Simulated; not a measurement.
**Molecular dynamics of Al6H17, charge -1**

input.yaml

```yaml
accuracy: low
crystal:
  lattice:
    - [5.43291, 0.0, 0.0]
    - [0.0, 7.413787, 0.0]
    - [0.0, 0.0, 5.805151]
  atoms:
    - { symbol: Al, position: [0.74073391, 0.91092657, 0.01718992] }
    - { symbol: Al, position: [0.27811738, 0.0370713, -0.0622855] }
    - { symbol: Al, position: [0.26159695, 0.55006808, 0.57676753] }
    - { symbol: Al, position: [0.44644401, -0.00174758, 0.51045755] }
    - { symbol: Al, position: [0.796187, 0.4175678, 0.53330676] }
    - { symbol: Al, position: [0.0282247, 0.50374621, 0.02910525] }
    - { symbol: H, position: [0.26541695, 0.1363024, 0.32373752] }
    - { symbol: H, position: [0.54515366, 0.08954061, 0.05463587] }
    - { symbol: H, position: [0.36431863, 0.76409005, 0.47552927] }
    - { symbol: H, position: [0.69547535, 0.98713549, 0.32132364] }
    - { symbol: H, position: [0.14784006, 0.30745904, -0.01816634] }
    - { symbol: H, position: [0.09575162, 0.38911035, 0.63045174] }
    - { symbol: H, position: [0.16627119, 0.59497309, 0.28583571] }
    - { symbol: H, position: [0.93901548, 0.63825463, 0.53370063] }
    - { symbol: H, position: [0.81851887, 0.19474834, 0.63293856] }
    - { symbol: H, position: [-0.04049697, 0.04595261, 0.057194] }
    - { symbol: H, position: [0.35782703, 0.81344552, 0.03544341] }
    - { symbol: H, position: [0.89366118, 0.68788954, 0.15499481] }
    - { symbol: H, position: [0.84707884, 0.43063863, 0.27283942] }
    - { symbol: H, position: [0.20935773, 0.61715491, 0.86762312] }
    - { symbol: H, position: [0.75466424, 0.90532946, 0.7528834] }
    - { symbol: H, position: [0.78207499, 0.43419728, 0.84343002] }
    - { symbol: H, position: [0.52325045, 0.42670423, 0.46331184] }
total_charge: -1
basis:
  ecutwfc: 500.0
kpoints:
  mp_grid: { grid: [2, 1, 2] }
hamiltonian:
  xc: r2scan
scf:
  occupations: { method: fermi_dirac, width: 0.05 }
  lower_state_search: "off"
md:
  timestep: 0.5
  n_steps: 330
  ensemble: nvt_langevin
  temperature: 1560.0
  initial_velocities: maxwell_boltzmann
  seed: 624916
  friction: 0.02
```

Run as:

```bash
$ dft run input.yaml --threads 1 --pin off --max-ram 3072MiB --backend cpu --events-out ev --progress --plain --runs-dir out
```

It goes on from the last frame of an earlier run, with new velocities.

Output, in part (step lines):

```
md step     0: t =     0.00 fs  T =  1492.2 K  F+E_penalty+E_count = -3506.20428668 eV  E_kin = 4.436203 eV  (7 SCF iters)
md step     1: t =     0.50 fs  T =  1501.5 K  F+E_penalty+E_count = -3506.19959823 eV  E_kin = 4.464072 eV  (6 SCF iters)
md step     2: t =     1.00 fs  T =  1477.5 K  F+E_penalty+E_count = -3506.15170272 eV  E_kin = 4.392555 eV  (6 SCF iters)
md step     3: t =     1.50 fs  T =  1512.5 K  F+E_penalty+E_count = -3506.08920227 eV  E_kin = 4.496730 eV  (6 SCF iters)
md step     4: t =     2.00 fs  T =  1447.3 K  F+E_penalty+E_count = -3506.02212104 eV  E_kin = 4.302827 eV  (6 SCF iters)
md step     5: t =     2.50 fs  T =  1396.6 K  F+E_penalty+E_count = -3505.95833077 eV  E_kin = 4.152085 eV  (5 SCF iters)
md step     6: t =     3.00 fs  T =  1373.0 K  F+E_penalty+E_count = -3505.89543379 eV  E_kin = 4.081836 eV  (5 SCF iters)
md step     7: t =     3.50 fs  T =  1302.8 K  F+E_penalty+E_count = -3505.82820028 eV  E_kin = 3.873263 eV  (5 SCF iters)
[... lines left out ...]
md step   330: t =   165.00 fs  T =  1919.8 K  F+E_penalty+E_count = -3507.03820482 eV  E_kin = 5.707388 eV  (6 SCF iters)
```

The steps, from the saved trajectory:

```tsv
time (fs)	T (K)	potential energy less start (eV)
0.0	1492	0.000
5.5	1236	0.478
11.0	1375	0.727
16.5	1227	1.008
22.0	1194	1.013
27.5	1419	0.400
33.0	1380	0.658
38.5	1464	1.125
44.0	1317	1.245
49.5	1340	1.711
55.0	1417	0.943
60.5	1536	0.788
66.0	1873	-0.679
71.5	1733	0.728
77.0	1983	0.165
82.5	1813	0.598
88.0	2067	0.093
93.5	1918	0.811
99.0	1816	0.801
104.5	1717	0.874
110.0	1990	0.209
115.5	1848	0.510
121.0	1400	1.621
126.5	1115	2.283
132.0	1385	0.943
137.5	1476	0.737
143.0	1079	0.965
148.5	1096	1.029
154.0	1947	-0.840
159.5	1916	-1.055
165.0	1920	-0.834
```

All steps were run. A run of 0.17 ps of so small a system gives no equilibrium averages. Limits of this set-up: coarse k mesh, low accuracy level, charged cell in a uniform background, uncorrected.

Mean squared displacements from the first frame to the last, about the centre of mass: Al 0.10 Å², H 0.53 Å².

Last frame:

```xyz
23
Lattice="5.4329 0.0000 0.0000 0.0000 7.4138 0.0000 0.0000 0.0000 5.8052" Properties=species:S:1:pos:R:3
Al 4.346 6.619 0.028
Al 1.946 0.379 -0.264
Al 1.582 4.335 3.151
Al 3.212 0.257 3.144
Al 4.908 3.024 3.031
Al 0.423 3.511 0.194
H 2.349 0.737 1.679
H 3.874 1.058 -0.320
H 1.745 5.778 2.362
H 4.253 7.076 1.758
H 0.621 1.780 0.447
H 1.149 2.526 3.393
H 1.691 3.816 1.329
H 5.242 4.644 3.025
H 4.183 1.505 2.676
H 0.617 -0.605 0.263
H 2.730 6.051 -0.168
H 4.974 4.834 0.331
H 5.139 2.936 1.462
H 1.393 4.416 4.763
H 4.402 6.856 4.207
H 4.966 3.237 4.650
H 2.968 3.800 3.761
```

Run time: 16 min on 1 thread of AMD EPYC 9R45 96-Core Processor (Zen 5), with other jobs on the host, peak memory 0.76 GiB.
